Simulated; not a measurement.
# The tungsten atom (quintet): wave-function methods side by side, def2-TZVP

Aim: climb from Hartree-Fock through coupled cluster and multireference methods for the tungsten atom (quintet) at one geometry and basis, and see what each rung misses.

The runs use an electronic-structure code, Gaussian basis; def2-TZVP, core rule «outside noble gas», up to 4 orbitals frozen.

Plan: UHF; CCSD(T) on ROHF; CCSD(T) on UHF; CISD; CCSDT(Q) on ROHF; CCSDT(Q) on UHF; CASSCF and MRCISD+Q, 6 electrons in 6 orbitals; CASSCF and MRCISD+Q(relaxed), 6 electrons in 6 orbitals; CASSCF and NEVPT4(SD), 6 electrons in 6 orbitals; CASSCF and NEVPT2, 6 electrons in 6 orbitals.

## Step 1: The atom

A free atom, in its lowest state of this spin that the program finds. No spin-orbit coupling is included. Elements past krypton take def2 core potentials.

1 atom, charge 0, spin multiplicity 5.

In the tables R marks a restricted open-shell determinant and U an unrestricted one; 'valence' is the active space of 6 electrons in 6 orbitals; energies count from the table's Hartree-Fock row.

## Step 2: UHF

Contents of in.yaml:

```yaml
crystal:
  periodic: [false, false, false]
  atoms:
    - {symbol: W, position_ang: [0.000000, 0.000000, 0.000000]}
basis:
  gaussian: {orbitals: def2-TZVP}
magnetization: {spin_polarized: true, initial_magnetization: 4}
hamiltonian: {xc: hf}
output: {orbitals: {seedname: orbitals}}
```

Started as:

```bash
$ dft run in.yaml --threads 1 --pin off --events-out ev --progress --plain --max-ram 2393MiB
```

Standard output:

```text
Functional definition: HF
  name "HF"
  cite "Fock, Z. Phys. 61, 126 (1930) doi:10.1007/BF01340294"
  parent pbe
  exchange = exact_x
  correlation = 0
237 factors; integrals over basis functions are off by at most 1.1e-4 eV
mean field evaluation 1: about -1804.1561 eV, gradient 6.8e0 eV
mean field evaluation 2: about -1804.1577 eV, gradient 6.8e0 eV
mean field evaluation 4: about -1804.5790 eV, gradient 6.6e-1 eV
mean field evaluation 8: about -1804.5928 eV, gradient 1.8e-2 eV
mean field evaluation 16: about -1804.6627 eV, gradient 2.7e-1 eV
mean field evaluation 32: about -1804.5928 eV, gradient 5.9e-3 eV
mean field evaluation 64: about -1804.5932 eV, gradient 4.2e-2 eV
mean field evaluation 96: about -1798.0894 eV, gradient 1.6e1 eV
mean field evaluation 128: about -1802.2394 eV, gradient 6.8e0 eV
mean field evaluation 160: about -1803.9825 eV, gradient 4.5e0 eV
mean field evaluation 192: about -1804.6715 eV, gradient 5.1e-2 eV
mean field evaluation 224: about -1804.6724 eV, gradient 3.4e-3 eV
mean field evaluation 256: about -1804.6691 eV, gradient 2.2e-1 eV
mean field evaluation 288: about -1804.5926 eV, gradient 4.8e-2 eV
mean field evaluation 320: about -1804.5891 eV, gradient 2.9e-1 eV
mean field evaluation 352: about -1804.6457 eV, gradient 2.1e-1 eV
mean field -1804.67241207 eV, -66.3204878927 hartree, gradient 1.7e-5 eV, S^2 6.264373; 5 other end points of the search recorded, 0 dependent functions left out
reference -1804.67241207 eV, -66.3204878927 hartree; 9, 5 occupied and 31, 35 virtual orbitals, 237 factors
Total energy: -1804.67241207 eV, -66.3204878927 hartree
```

Run time: 0.69 s. Hardware: 1 thread of Intel Xeon 6975P-C, shared host.

From the report: ⟨S²⟩ of the determinant 6.264 (pure quintet: 6.00).

## Step 3: CCSD(T) on ROHF

Contents of in.yaml:

```yaml
crystal:
  periodic: [false, false, false]
  atoms:
    - {symbol: W, position_ang: [0.000000, 0.000000, 0.000000]}
basis:
  gaussian: {orbitals: def2-TZVP}
magnetization: {spin_polarized: false, initial_magnetization: 4}
correlation: {method: ccsd_t, electrons: outside_noble_gas}
```

Same command.

Standard output, cut to the lines that bear on the results:

```text
Functional definition: HF
  name "HF"
  cite "Fock, Z. Phys. 61, 126 (1930) doi:10.1007/BF01340294"
  parent pbe
[...]
237 factors; integrals over basis functions are off by at most 1.1e-4 eV
[...]
mean field -1804.38878659 eV, -66.3100648485 hartree, gradient 2.6e-6 eV, S^2 6.000000; 14 other end points of the search recorded, 0 dependent functions left out
[...]
determinant -1804.38878659 eV, -66.3100648485 hartree, with singles and doubles -1807.02748141 eV, -66.4070350948 hartree
determinant -1804.36487605 eV, -66.3091861522 hartree, with singles and doubles -1807.03801138 eV, -66.4074220637 hartree
determinant -1802.54507117 eV, -66.2423095566 hartree, with singles and doubles -1804.95631154 eV, -66.3309210059 hartree
determinant -1802.09920117 eV, -66.2259241364 hartree, with singles and doubles -1804.69925788 eV, -66.3214744581 hartree
determinant -1802.00566986 eV, -66.2224869242 hartree, with singles and doubles -1804.53343051 eV, -66.3153804147 hartree
determinant -1801.90480350 eV, -66.2187801536 hartree, with singles and doubles -1804.43243049 eV, -66.3116687322 hartree
determinant -1804.38878659 eV, -66.3100648485 hartree, with singles and doubles -1807.01566479 eV, -66.4066008420 hartree
determinant -1804.36487605 eV, -66.3091861522 hartree, with singles and doubles -1807.03188833 eV, -66.4071970459 hartree
[...]
4 core orbitals not correlated: weight in the atoms' cores, before any rotation towards them, 1.000 or more for the frozen orbitals, at most 0.000 for the correlated occupied ones
reference -1804.36487605 eV, -66.3091861522 hartree; 5, 1 occupied and 31, 35 virtual orbitals, 237 factors
second order -2.18682238 eV of doubles, -0.05550005 eV of singles
cycle   1  -2.66701235 eV  change   -7.1e-8 eV  update   8.1e-6
[...]
cycle   4  -2.66701498 eV  change   -1.3e-6 eV  update   7.1e-6
perturbative correction -0.10800874 eV, -0.0039692479 hartree
Total energy: -1807.13989976 eV, -66.4111663928 hartree
```

It took 2.3 s on 1 thread of Intel Xeon 6975P-C, shared host.

From the report: correlation -2.7750 eV; T1 0.074; largest double amplitude 0.10.

## Step 4: CCSD(T) on UHF

Contents of in.yaml:

```yaml
crystal:
  periodic: [false, false, false]
  atoms:
    - {symbol: W, position_ang: [0.000000, 0.000000, 0.000000]}
basis:
  gaussian: {orbitals: def2-TZVP}
magnetization: {spin_polarized: true, initial_magnetization: 4}
correlation: {method: ccsd_t, electrons: outside_noble_gas}
```

The command is unchanged.

Standard output, cut to the lines that bear on the results:

```text
Functional definition: HF
  name "HF"
  cite "Fock, Z. Phys. 61, 126 (1930) doi:10.1007/BF01340294"
  parent pbe
[...]
237 factors; integrals over basis functions are off by at most 1.1e-4 eV
[...]
mean field -1804.67241207 eV, -66.3204878927 hartree, gradient 2.3e-6 eV, S^2 6.264370; 22 other end points of the search recorded, 0 dependent functions left out
determinant -1804.67241207 eV, -66.3204878927 hartree, with singles and doubles -1807.14752405 eV, -66.4114465801 hartree
determinant -1804.59275839 eV, -66.3175606738 hartree, with singles and doubles -1807.12624498 eV, -66.4106645887 hartree
determinant -1803.55153784 eV, -66.2792965243 hartree, with singles and doubles -1805.61110806 eV, -66.3549843340 hartree
determinant -1803.30872551 eV, -66.2703733358 hartree, with singles and doubles -1806.42256456 eV, -66.3848048106 hartree
[...]
determinant -1802.22406282 eV, -66.2305127173 hartree, with singles and doubles -1804.81461738 eV, -66.3257138414 hartree
determinant -1802.14100098 eV, -66.2274602510 hartree, with singles and doubles -1804.67606989 eV, -66.3206223152 hartree
determinant -1804.67241207 eV, -66.3204878927 hartree, with singles and doubles -1807.14603480 eV, -66.4113918514 hartree
determinant -1804.59275839 eV, -66.3175606738 hartree, with singles and doubles -1807.11379537 eV, -66.4102070741 hartree
4 core orbitals not correlated: weight in the atoms' cores, before any rotation towards them, 0.999 or more for the frozen orbitals, at most 0.000 for the correlated occupied ones
reference -1804.67241207 eV, -66.3204878927 hartree; 5, 1 occupied and 31, 35 virtual orbitals, 237 factors
second order -2.05508270 eV of doubles, -0.00000000 eV of singles
cycle   1  -2.47362329 eV  change   -5.6e-7 eV  update   1.3e-6
perturbative correction -0.10354997 eV, -0.0038053913 hartree
Total energy: -1807.24958533 eV, -66.4151972633 hartree
```

It took 3.8 s on 1 thread of Intel Xeon 6975P-C, shared host.

From the report: ⟨S²⟩ of the determinant 6.264 (pure quintet: 6.00); correlation -2.5772 eV; T1 0.020; largest double amplitude 0.10.

## Step 5: CISD

Contents of in.yaml:

```yaml
crystal:
  periodic: [false, false, false]
  atoms:
    - {symbol: W, position_ang: [0.000000, 0.000000, 0.000000]}
basis:
  gaussian: {orbitals: def2-TZVP}
magnetization: {spin_polarized: false, initial_magnetization: 4}
correlation: {active_space: {ras: {orbitals: [1, 4, 31], electrons: 6, max_holes: 2, max_particles: 2}, fixed_orbitals: true}}
```

Launched as before.

Standard output:

```text
Functional definition: HF
  name "HF"
  cite "Fock, Z. Phys. 61, 126 (1930) doi:10.1007/BF01340294"
  parent pbe
  exchange = exact_x
  correlation = 0
237 factors; integrals over basis functions are off by at most 1.1e-4 eV
mean field evaluation 1: about -1803.4910 eV, gradient 8.5e0 eV
mean field evaluation 2: about -1803.4910 eV, gradient 8.5e0 eV
mean field evaluation 4: about -1804.3668 eV, gradient 1.9e0 eV
mean field evaluation 8: about -1804.3888 eV, gradient 6.8e-4 eV
mean field evaluation 16: about -1804.3861 eV, gradient 6.8e-1 eV
mean field evaluation 32: about -1804.3570 eV, gradient 1.2e0 eV
mean field evaluation 64: about -1804.3732 eV, gradient 2.2e-1 eV
mean field evaluation 96: about -1804.3759 eV, gradient 9.0e-1 eV
mean field evaluation 128: about -1804.3888 eV, gradient 4.6e-3 eV
mean field -1804.38878659 eV, -66.3100648485 hartree, gradient 2.6e-6 eV, S^2 6.000000; 10 other end points of the search recorded, 0 dependent functions left out
reference -1804.38878659 eV, -66.3100648485 hartree; 9, 5 occupied and 31, 35 virtual orbitals, 237 factors
state -1806.94362725 eV, -66.4039535110 hartree
Total energy: -1806.94362725 eV, -66.4039535110 hartree
```

Wall time 1.6 s (1 thread of Intel Xeon 6975P-C, shared host).

From the report: 3,627 determinants.

## Step 6: CCSDT(Q) on ROHF

Contents of in.yaml:

```yaml
crystal:
  periodic: [false, false, false]
  atoms:
    - {symbol: W, position_ang: [0.000000, 0.000000, 0.000000]}
basis:
  gaussian: {orbitals: def2-TZVP}
magnetization: {spin_polarized: false, initial_magnetization: 4}
correlation: {method: ccsdt_q, electrons: outside_noble_gas}
```

The command is unchanged.

Standard output, cut to the lines that bear on the results:

```text
Functional definition: HF
  name "HF"
  cite "Fock, Z. Phys. 61, 126 (1930) doi:10.1007/BF01340294"
  parent pbe
[...]
352 factors; integrals over basis functions are off by at most 2.2e-8 eV
[...]
mean field -1804.38878319 eV, -66.3100647234 hartree, gradient 2.6e-6 eV, S^2 6.000000; 14 other end points of the search recorded, 0 dependent functions left out
[...]
determinant -1804.38878319 eV, -66.3100647234 hartree, with singles and doubles -1807.02748972 eV, -66.4070354002 hartree
determinant -1804.36487244 eV, -66.3091860196 hartree, with singles and doubles -1807.03801977 eV, -66.4074223723 hartree
determinant -1802.54507094 eV, -66.2423095482 hartree, with singles and doubles -1804.95631012 eV, -66.3309209537 hartree
determinant -1802.09920117 eV, -66.2259241362 hartree, with singles and doubles -1804.69925522 eV, -66.3214743603 hartree
determinant -1802.00566997 eV, -66.2224869282 hartree, with singles and doubles -1804.53341331 eV, -66.3153797823 hartree
determinant -1801.90480334 eV, -66.2187801476 hartree, with singles and doubles -1804.43242801 eV, -66.3116686410 hartree
determinant -1804.38878319 eV, -66.3100647234 hartree, with singles and doubles -1807.01566410 eV, -66.4066008166 hartree
determinant -1804.36487244 eV, -66.3091860196 hartree, with singles and doubles -1807.03188734 eV, -66.4071970095 hartree
4 core orbitals not correlated: weight in the atoms' cores, before any rotation towards them, 1.000 or more for the frozen orbitals, at most 0.000 for the correlated occupied ones
reference -1804.36487244 eV, -66.3091860196 hartree; 5, 1 occupied and 31, 35 virtual orbitals, 352 factors
second order -2.18684454 eV of doubles, -0.05550016 eV of singles
cycle   1  -2.49424353 eV  change   -2.5e-1 eV  update   6.7e-2
[...]
cycle  25  -2.80659268 eV  change    3.8e-7 eV  update   4.3e-7
perturbative correction -0.00775808 eV, -0.0002851043 hartree
Total energy: -1807.17922320 eV, -66.4126115024 hartree
```

It took 5.5 s on 1 thread of Intel Xeon 6975P-C, shared host.

From the report: correlation -2.8144 eV; T1 0.037; largest double amplitude 0.13.

(Continued in part 2 of 2.)
